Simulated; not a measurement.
# Br (Immm): band structure in Python

Does Br (Immm) have a gap, and where are its band edges? A script is to give a band structure; the system is Br (Immm).

Computed with the Python package of the program. Level of theory: DFT revPBE, plane waves, PAW.

### Step 1. Starting point

It takes space group Immm (No. 71, orthorhombic). Conventional cell: a = 2.574 Å, b = 3.440 Å, c = 7.156 Å, α = 90.00°, β = 90.00°, γ = 90.00°. Br (site symmetry mmm) has 2 Br at 2.57 Å as nearest neighbours.

The script holds or builds the structure itself.

### Step 2. The script

Input file run_bands.py:

```python
"""Band structure of Br."""

import dft as az
import numpy as np

config = {
    "functional": "revpbe",
    "n_empty": 6,
    "cutoff": 420,
    "width_ev": 0.2,
}


def main() -> None:
    cell = (
        az.Lattice.of([-1.2867684, 1.7199972, 3.57799116], [1.2867684, -1.7199972, 3.57799116], [1.2867684, 1.7199972, -3.57799116])
        .atom("Br", [0.0, 0.0, 0.0])
    )

    # high-symmetry points in fractions of the reciprocal vectors
    path = [
        ("G", (0.0, 0.0, 0.0)),
        ("R", (0.0, 0.5, 0.0)),
        ("W", (0.25, 0.25, 0.25)),
        ("S", (0.5, 0.0, 0.0)),
        ("G", (0.0, 0.0, 0.0)),
    ]
    calc = cell.calculation()
    calc = calc.functional(config["functional"]).scf(extra_bands=config["n_empty"])
    calc = calc.kpoints(14)
    calc = calc.basis(config["cutoff"], xc_grid=2)
    calc = calc.occupations(az.OccupationsMethod.FERMI_DIRAC, width=config["width_ev"]).eigensolver("davidson")
    calc = calc.band_structure([point for _, point in path], intervals=6)
    calc = calc.scf(extra_bands=8)
    calc = calc.stress()
    planned = calc.session().plan(threads=1)
    facts = planned.describe()
    print("plan:", facts["n_bands"], "bands,", len(facts["kpoints_frac"]), "k-points, plane waves", facts["n_pw_range"], "grid", facts["fft_dense"])
    out = planned.execute()
    data = out.report

    n_atoms = len(data["lattice"]["sites"])
    print("F =", round(data["free_energy_ev"], 4), "eV for", n_atoms, "atoms")
    print("E(sigma -> 0) =", round(data["energy_sigma0_ev"], 4), "eV, TS =", round(data["entropy_ts_ev"], 5), "eV")
    print("closed by", data["closed_by"], "after", data["n_iterations"], "iterations")

    # pressure is a third of the trace
    stress = np.array(data["stress_gpa"])
    print(f"pressure {np.trace(stress) / 3:.3f} GPa")
    print(np.round(stress, 3) + 0.0)

    bands = out.band_structure()
    fermi = bands.fermi_energy_ev
    for spin, channel in enumerate(bands.channels):
        print("channel", spin, "- computed levels within 8 eV of the Fermi level")
        for i, (label, _) in enumerate(path):
            levels = channel.eigenvalues_ev[i * 6] - fermi
            print(f"  {label:3s}", " ".join(f"{e:7.3f}" for e in levels if abs(e) < 8))


if __name__ == "__main__":
    main()
```

### Step 3. The run

On the command line:

```
python run_bands.py
```

Output:

```text
plan: 12 bands, 428 k-points, plane waves [603, 634] grid [30, 30, 30]
F = -2787.5655 eV for 1 atoms
E(sigma -> 0) = -2787.5211 eV, TS = 0.08872 eV
closed by deck_thresholds after 6 iterations
pressure 3.127 GPa
[[4.333 0.    0.   ]
 [0.    2.811 0.   ]
 [0.    0.    2.236]]
channel 0 - computed levels within 8 eV of the Fermi level
  G    -1.961  -1.175   3.990   5.628
  R    -6.037  -0.490   0.763   7.661
  W    -5.661  -1.489  -0.145   6.920
  S    -4.144  -2.292   4.140   6.686
  G    -1.961  -1.175   3.990   5.628
```

Run time: 6.6 s. Hardware: 1 thread of Intel Xeon 6975P-C (Granite Rapids), shared host; peak memory 0.45 GiB.

### Step 4. Size and end state of the run

From the engine's report, whether the script printed it or not:

```
                                    item        value
                       SCF cycles in all            6
                         k-points solved          428
                             plane waves          611
                                   bands           12
                       valence electrons            7
                        free energy (eV)  -2787.56551
                        Fermi level (eV)        2.380
pressure (GPa; positive when compressed)         3.13
```

### Step 5. The bands that the run computed

The run's results hold a band table, bands.tsv.

From bands.tsv, the levels nearest the Fermi level at the path's corners, in eV from the Fermi level:

```tsv
point	band 1	band 2	band 3	band 4	band 5	band 6	band 7
Γ	-15.78	-1.96	-1.18	3.99	5.63	9.39	12.17
R	-12.82	-6.04	-0.49	0.76	7.66	11.63	12.14
W	-12.47	-5.66	-1.49	-0.15	6.92	9.26	11.51
S	-15.31	-4.14	-2.29	4.14	6.69	12.74	13.20
Γ	-15.78	-1.96	-1.18	3.99	5.63	9.39	12.17
```

### Step 6. The same input on the command line

Run from a file, the same calculation prints its log.

Input file input.yaml:

```yaml
crystal:
  lattice:
    - [-1.2867684, 1.7199972, 3.57799116]
    - [1.2867684, -1.7199972, 3.57799116]
    - [1.2867684, 1.7199972, -3.57799116]
  atoms:
    - { symbol: Br, position: [0.0, 0.0, 0.0] }
basis:
  ecutwfc: 420.0
  xc_grid: 2
kpoints:
  mp_grid: { grid: [14, 14, 14] }
  band_path:
    path:
      - [0.0, 0.0, 0.0]
      - [0.0, 0.5, 0.0]
      - [0.25, 0.25, 0.25]
      - [0.5, 0.0, 0.0]
      - [0.0, 0.0, 0.0]
    npoints: 6
hamiltonian:
  xc: revpbe
scf:
  n_extra_bands: 8
  occupations: { method: fermi_dirac, width: 0.2 }
  eigensolver: { kind: davidson }
output:
  stress: true
```

On the command line:

```
dft run input.yaml --threads 1 --pin off --max-ram 3072MiB --backend cpu --events-out ev --progress --plain --runs-dir out
```

Output, cut to the lines that bear on the results:

```text
Warning: RAYON_NUM_THREADS=1 ignored (pool sized by the plan → 1); use --threads N
scf.n_extra_bands = 8 over 4 filled bands (N_el = 7.0): the run solves 12 bands
[...]
Pseudopotentials: kind: paw
Pseudopotential: Br, paw, valence charge 7, recommended cutoff 420 eV (normal), Br.paw
Functional definition: revPBE
[...]
Crystal: 1 atoms, lattice volume = 31.676 Å³
Basis set: ecut = 420 eV, 611 PW (Γ), exchange–correlation on 60×60×60 points (8 copies of the dense FFT grid, shifted against one another)
Bands: 12, of which v1, the nominal top of the filled ones, is band 4 counted from 1 (3 counted from 0)
Symmetry: 8 space group operations
Space group: Immm (ITA 71), of the structure as read, at distance tolerance 3.2e-5 Å
k-points: 428 of 2744
[...]
SCF iter   1: F=—  HF=-2787.567587 eV  |F-HF|=—  |Δ(HF+E_count)|=         —  Δρ=4.56e-3  dr2=6.21e-3  ethr=1.77e-3  ⟨swp⟩=7.6  Hψ=26533  notcnv=0
[...]
SCF iter   6: F=-2787.565509 eV  HF=-2787.565509 eV  |F-HF|=1.71e-9  |Δ(HF+E_count)|=   2.13e-8  Δρ=1.18e-6  dr2=3.20e-10  ethr=3.24e-10  ⟨swp⟩=3.0  Hψ=8053  notcnv=0
the search or the solves at the SCF's close seem to have found levels that the self-consistency loop had missed (the run counts 6). By its estimate they hold under 1e-12 electrons; where the run keeps them, the occupations were computed again with them
[...]
NSCF: frozen V_eff on 25 k-points
SCF converged after 6 iterations
Free energy (F): -2787.565509 eV
[...]
E sigma→0 (E₀):  -2787.521150 eV
Entropy (-TS):   -0.088719 eV (-88.719 meV/atom)
Fermi energy:    2.380062 eV
[...]
--- Stress (GPa, compression-positive) ---
        4.333451       0.000000       0.000000
        0.000000       2.810756       0.000000
        0.000000       0.000000       2.236363
  P = ⅓ Tr σ = 3.1269 GPa (31.269 kbar)
--- Band table (eV; the first three rows and the last of 428) ---
  k-point 0: bands = ["-13.4039", "0.4188", "1.2047", "6.3696", "8.0083", "11.7666", "14.5482", "15.4397", "17.2055", "22.6068", "23.9588", "25.5235"]
[...]
```

It took 6 s on 1 thread of Intel Xeon 6975P-C (Granite Rapids), shared host; peak memory 0.4 GiB.

Script and command line differ by 0.000 meV in the energy.

### Step 7. Results

| quantity | value |
| --- | --- |
| free energy | -2787.5655 eV |
| pressure | 3.13 GPa |
| bands on the path | cross the Fermi level |

The path shows bands through the Fermi level: a metal at this level of theory. The pressure of 3.1 GPa means that the cell would grow if relaxed at this level. Caveats:
- The settings weren't tested for convergence.
- The cell holds an odd number of electrons and is run without spin, so a magnetic state may lie lower.
- A Fermi-Dirac width this large means warm electrons, whose thermal share enters the free energy.
- This isn't the structure that Br takes at ambient conditions.
- Gaps and levels are Kohn-Sham values on a finite set of k-points. The structure needn't be the phase that is stable at ambient conditions.
